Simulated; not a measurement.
# SiGeH (doublet): the correlation ladder at distance Si1–Ge2 = 6.059 Å, cc-pVTZ

Aim: climb from Hartree-Fock through coupled cluster and multireference methods for SiGeH (doublet) at one geometry and basis, and see what each rung misses.

The runs use an electronic-structure code, Gaussian basis; cc-pVTZ, core rule «outside noble gas», up to 19 orbitals frozen.

The runs, in order: UHF; CCSD(T) on ROHF; CCSD(T) on UHF; BCCD(T) on ROHF; CCSDT(Q) on ROHF; CCSDT(Q) on UHF; CASSCF and MRCISD+Q, 3 electrons in 3 orbitals; CASSCF and NEVPT2, 3 electrons in 3 orbitals; CASSCF and MRCISD+Q, 9 electrons in 9 orbitals; CASSCF and NEVPT2, 9 electrons in 9 orbitals.

1 further run of the same task is left out (for a known fault of the program). Runs told in other sessions of the task aren't counted.

### Step 1. What is computed

The geometry derives from a PBE0/def2-TZVP stationary point (not a proven minimum). One bond is set to the value named and the two fragments are kept rigid. No spin-orbit coupling is included. The filled d shell of Ge may be among the frozen orbitals whatever the setting's name suggests.

3 atoms, charge 0, spin multiplicity 2.

Atoms are counted from 1 here; the program's logs count them from 0.

Bond lengths: Si1–H3 1.495 Å.

In the tables R marks a restricted open-shell determinant and U an unrestricted one; 'valence' is the active space of 9 electrons in 9 orbitals; 'pair' is the active space of 3 electrons in 3 orbitals; energies count from the table's Hartree-Fock row.

### Step 2. UHF

File in.yaml:

```yaml
crystal:
  periodic: [false, false, false]
  atoms:
    - {symbol: Si, position_ang: [0.000000, 0.000000, 1.521197]}
    - {symbol: Ge, position_ang: [0.000000, 0.000000, -4.537803]}
    - {symbol: H, position_ang: [0.000000, 0.000000, 3.016607]}
basis:
  gaussian: {orbitals: cc-pVTZ}
magnetization: {spin_polarized: true, initial_magnetization: 1}
hamiltonian: {xc: hf}
output: {orbitals: {seedname: orbitals}}
```

The run is started by

```
$ dft run in.yaml --threads 1 --pin off --events-out ev --progress --plain --max-ram 4096MiB --backend cpu
```

Log, cut to the lines that bear on the results:

```text
Functional definition: HF
  name "HF"
  cite "Fock, Z. Phys. 61, 126 (1930) doi:10.1007/BF01340294"
  parent pbe
[...]
563 factors; integrals over basis functions are off by at most 9.4e-4 eV
[...]
mean field -64349.48919351 eV, -2364.8001102111 hartree, gradient 5.9e-6 eV, S^2 1.806248; 15 other end points of the search recorded, 0 dependent functions left out
reference -64349.48919351 eV, -2364.8001102111 hartree; 24, 23 occupied and 67, 68 virtual orbitals, 563 factors
Total energy: -64349.48919351 eV, -2364.8001102111 hartree
```

Run time: 33 s. Hardware: 1 thread of AMD EPYC 7R13, shared host; peak memory 0.27 GiB.

From the report: ⟨S²⟩ of the determinant 1.806 (pure doublet: 0.75). The determinant of HF (⟨S²⟩ 1.81) is far from a pure spin state, so its energy mixes those of several spin states; that is harmless only where they are near-degenerate.

### Step 3. CCSD(T) on ROHF

in.yaml: that of step 2 with these lines changed.

```diff
@@ -8,4 +8,3 @@
   gaussian: {orbitals: cc-pVTZ}
-magnetization: {spin_polarized: true, initial_magnetization: 1}
-hamiltonian: {xc: hf}
-output: {orbitals: {seedname: orbitals}}
+magnetization: {spin_polarized: false, initial_magnetization: 1}
+correlation: {method: ccsd_t, electrons: outside_noble_gas}
```

The command is unchanged.

Log, cut to the lines that bear on the results:

```text
Functional definition: HF
  name "HF"
  cite "Fock, Z. Phys. 61, 126 (1930) doi:10.1007/BF01340294"
  parent pbe
[...]
563 factors; integrals over basis functions are off by at most 9.4e-4 eV
[...]
mean field -64347.72846419 eV, -2364.7354046019 hartree, gradient 6.0e-7 eV, S^2 0.750000; 21 other end points of the search recorded, 0 dependent functions left out
[...]
determinant -64347.72846419 eV, -2364.7354046019 hartree, with singles and doubles -64353.23494249 eV, -2364.9377639473 hartree
determinant -64347.72234478 eV, -2364.7351797181 hartree, with singles and doubles -64353.23057570 eV, -2364.9376034706 hartree
determinant -64347.70521788 eV, -2364.7345503160 hartree, with singles and doubles -64353.22322507 eV, -2364.9373333399 hartree
determinant -64345.66369975 eV, -2364.6595259084 hartree, with singles and doubles -64352.83970572 eV, -2364.9232392638 hartree
[...]
determinant -64345.38748816 eV, -2364.6493753196 hartree, with singles and doubles -64352.68543162 eV, -2364.9175697951 hartree
determinant -64345.38748816 eV, -2364.6493753196 hartree, with singles and doubles -64354.08259305 eV, -2364.9689145309 hartree
unrestricted determinant -64349.48919351 eV, -2364.8001102111 hartree, S^2 1.8062
19 core orbitals not correlated: weight in the atoms' cores, before any rotation towards them, 1.000 or more for the frozen orbitals, at most 0.000 for the correlated occupied ones
reference -64345.64281607 eV, -2364.6587584475 hartree; 5, 4 occupied and 67, 68 virtual orbitals, 563 factors
second order -6.59943959 eV of doubles, -0.07236376 eV of singles
cycle   1  -8.43793939 eV  change   -6.4e-7 eV  update   6.1e-7
cycle   2  -8.43793941 eV  change   -2.3e-8 eV  update   5.0e-7
perturbative correction -0.30474252 eV, -0.0111990809 hartree
WARN: these amplitudes may be one of several solutions (largest doubles amplitude 0.11, level shift 7.31 eV)
Total energy: -64354.38549800 eV, -2364.9800460823 hartree
```

Run time: 2.8 min. Hardware: 1 thread of AMD EPYC 7R13, shared host; peak memory 0.44 GiB.

From the report: correlation -8.7427 eV; T1 0.337; largest double amplitude 0.11. The report flags that the cluster equations may have other roots.

### Step 4. CCSD(T) on UHF

in.yaml: that of step 3 with these lines changed.

```diff
@@ -8,3 +8,3 @@
   gaussian: {orbitals: cc-pVTZ}
-magnetization: {spin_polarized: false, initial_magnetization: 1}
+magnetization: {spin_polarized: true, initial_magnetization: 1}
 correlation: {method: ccsd_t, electrons: outside_noble_gas}
```

The command is unchanged.

Log, cut to the lines that bear on the results:

```text
Functional definition: HF
  name "HF"
  cite "Fock, Z. Phys. 61, 126 (1930) doi:10.1007/BF01340294"
  parent pbe
[...]
563 factors; integrals over basis functions are off by at most 9.4e-4 eV
[...]
mean field -64349.48919351 eV, -2364.8001102111 hartree, gradient 3.4e-7 eV, S^2 1.806247; 65 other end points of the search recorded, 0 dependent functions left out
determinant -64349.48919351 eV, -2364.8001102111 hartree, with singles and doubles -64354.19803232 eV, -2364.9731568456 hartree
determinant -64349.48012110 eV, -2364.7997768063 hartree, with singles and doubles -64354.19014357 eV, -2364.9728669396 hartree
determinant -64349.47947291 eV, -2364.7997529855 hartree, with singles and doubles -64354.19923047 eV, -2364.9732008769 hartree
determinant -64349.47732255 eV, -2364.7996739613 hartree, with singles and doubles -64354.18701552 eV, -2364.9727519856 hartree
[...]
determinant -64349.14441282 eV, -2364.7874397545 hartree, with singles and doubles -64353.78811429 eV, -2364.9580926360 hartree
determinant -64349.14389203 eV, -2364.7874206157 hartree, with singles and doubles -64353.78785245 eV, -2364.9580830134 hartree
determinant -64349.48889449 eV, -2364.8000992222 hartree, with singles and doubles -64354.19699490 eV, -2364.9731187211 hartree
determinant -64349.48889449 eV, -2364.8000992222 hartree, with singles and doubles -64354.10287309 eV, -2364.9696598083 hartree
19 core orbitals not correlated: weight in the atoms' cores, before any rotation towards them, 1.000 or more for the frozen orbitals, at most 0.000 for the correlated occupied ones
reference -64349.48889449 eV, -2364.8000992222 hartree; 5, 4 occupied and 67, 68 virtual orbitals, 563 factors
second order -3.55669025 eV of doubles, -0.00000000 eV of singles
cycle   1  -4.61397842 eV  change    1.8e-7 eV  update   2.8e-6
perturbative correction -0.13143670 eV, -0.0048302097 hartree
Total energy: -64354.23430961 eV, -2364.9744900114 hartree
```

It took 3.9 min on 1 thread of AMD EPYC 7R13, shared host; peak memory 0.39 GiB.

From the report: ⟨S²⟩ of the determinant 1.783 (pure doublet: 0.75); correlation -4.7454 eV; T1 0.015; largest double amplitude 0.09. The determinant of CCSD(T) (⟨S²⟩ 1.78) is far from a pure spin state, so its energy mixes those of several spin states; high orders of coupled cluster remove much of that, low ones don't.

### Step 5. BCCD(T) on ROHF

in.yaml: that of step 4 with these lines changed.

```diff
@@ -8,3 +8,3 @@
   gaussian: {orbitals: cc-pVTZ}
-magnetization: {spin_polarized: true, initial_magnetization: 1}
-correlation: {method: ccsd_t, electrons: outside_noble_gas}
+magnetization: {spin_polarized: false, initial_magnetization: 1}
+correlation: {method: bccd_t, electrons: outside_noble_gas}
```

Launched as before.

Log, cut to the lines that bear on the results:

```text
Functional definition: HF
  name "HF"
  cite "Fock, Z. Phys. 61, 126 (1930) doi:10.1007/BF01340294"
  parent pbe
[...]
563 factors; integrals over basis functions are off by at most 9.4e-4 eV
[...]
mean field -64347.72846419 eV, -2364.7354046019 hartree, gradient 6.0e-7 eV, S^2 0.750000; 21 other end points of the search recorded, 0 dependent functions left out
[...]
determinant -64347.72846419 eV, -2364.7354046019 hartree, with singles and doubles -64353.23494249 eV, -2364.9377639473 hartree
determinant -64347.72234478 eV, -2364.7351797181 hartree, with singles and doubles -64353.23057570 eV, -2364.9376034706 hartree
determinant -64347.70521788 eV, -2364.7345503160 hartree, with singles and doubles -64353.22322507 eV, -2364.9373333399 hartree
determinant -64345.66369975 eV, -2364.6595259084 hartree, with singles and doubles -64352.83970572 eV, -2364.9232392638 hartree
[...]
determinant -64345.38748816 eV, -2364.6493753196 hartree, with singles and doubles -64352.68543162 eV, -2364.9175697951 hartree
determinant -64345.38748816 eV, -2364.6493753196 hartree, with singles and doubles -64354.08259305 eV, -2364.9689145309 hartree
unrestricted determinant -64349.48919351 eV, -2364.8001102111 hartree, S^2 1.8062
19 core orbitals not correlated: weight in the atoms' cores, before any rotation towards them, 1.000 or more for the frozen orbitals, at most 0.000 for the correlated occupied ones
reference -64345.64281607 eV, -2364.6587584475 hartree; 5, 4 occupied and 67, 68 virtual orbitals, 563 factors
second order -6.59943959 eV of doubles, -0.07236376 eV of singles
cycle   1  -9.17629842 eV  change   -7.4e-1 eV  update   1.3e-1
[...]
cycle  15  -8.44208658 eV  change    1.9e-7 eV  update   1.2e-6
perturbative correction -0.13726070 eV, -0.0050442379 hartree
WARN: these amplitudes may be one of several solutions (largest doubles amplitude 0.09, level shift 7.31 eV)
Total energy: -64354.22216336 eV, -2364.9740436451 hartree
```

It took 2.9 min on 1 thread of AMD EPYC 7R13, shared host; peak memory 0.48 GiB.

From the report: correlation -8.5793 eV; largest double amplitude 0.09. The report flags that the cluster equations may have other roots.

### Step 6. CCSDT(Q) on ROHF

in.yaml: that of step 5 with these lines changed.

```diff
@@ -9,2 +9,2 @@
 magnetization: {spin_polarized: false, initial_magnetization: 1}
-correlation: {method: bccd_t, electrons: outside_noble_gas}
+correlation: {method: ccsdt_q, electrons: outside_noble_gas}
```

The run is started by

```
$ dft run in.yaml --threads 2 --pin off --events-out ev --progress --plain --max-ram 24576MiB --backend cuda --devices 0, --max-vram 18GiB
```

Log, cut to the lines that bear on the results:

```text
Functional definition: HF
  name "HF"
  cite "Fock, Z. Phys. 61, 126 (1930) doi:10.1007/BF01340294"
  parent pbe
[...]
931 factors; integrals over basis functions are off by at most 2.4e-7 eV
[...]
mean field -64347.72847576 eV, -2364.7354050271 hartree, gradient 1.3e-8 eV, S^2 0.750000; 20 other end points of the search recorded, 0 dependent functions left out
[...]
determinant -64347.72847576 eV, -2364.7354050271 hartree, with singles and doubles -64353.23501902 eV, -2364.9377667596 hartree
determinant -64347.72235714 eV, -2364.7351801722 hartree, with singles and doubles -64353.23091490 eV, -2364.9376159358 hartree
determinant -64347.70525210 eV, -2364.7345515735 hartree, with singles and doubles -64353.22306720 eV, -2364.9373275384 hartree
determinant -64345.66369724 eV, -2364.6595258161 hartree, with singles and doubles -64352.84066536 eV, -2364.9232745299 hartree
[...]
determinant -64345.38749638 eV, -2364.6493756218 hartree, with singles and doubles -64352.68544164 eV, -2364.9175701633 hartree
determinant -64345.38749638 eV, -2364.6493756218 hartree, with singles and doubles -64354.08261014 eV, -2364.9689151587 hartree
unrestricted determinant -64349.48920593 eV, -2364.8001106677 hartree, S^2 1.8062
19 core orbitals not correlated: weight in the atoms' cores, before any rotation towards them, 1.000 or more for the frozen orbitals, at most 0.000 for the correlated occupied ones
reference -64345.64282376 eV, -2364.6587587301 hartree; 5, 4 occupied and 67, 68 virtual orbitals, 931 factors
second order -6.59948680 eV of doubles, -0.07236388 eV of singles
cycle   1  -8.43795591 eV  change    2.0e-7 eV  update   4.9e-2
[...]
cycle  57  -8.61460406 eV  change    1.2e-7 eV  update   3.3e-7
perturbative correction -0.01195535 eV, -0.0004393511 hartree
WARN: these amplitudes may be one of several solutions (largest doubles amplitude 0.11, level shift 7.31 eV)
Total energy: -64354.26938318 eV, -2364.9757789412 hartree
```

It took 67 s on 1 × H100 (card shared with other runs) with 2 threads of AMD EPYC 7R13, shared host; peak host memory 0.87 GiB.

From the report: correlation -8.6266 eV; T1 0.336; largest double amplitude 0.11. The report flags that the cluster equations may have other roots.

(Part 1 of 2 ends here.)
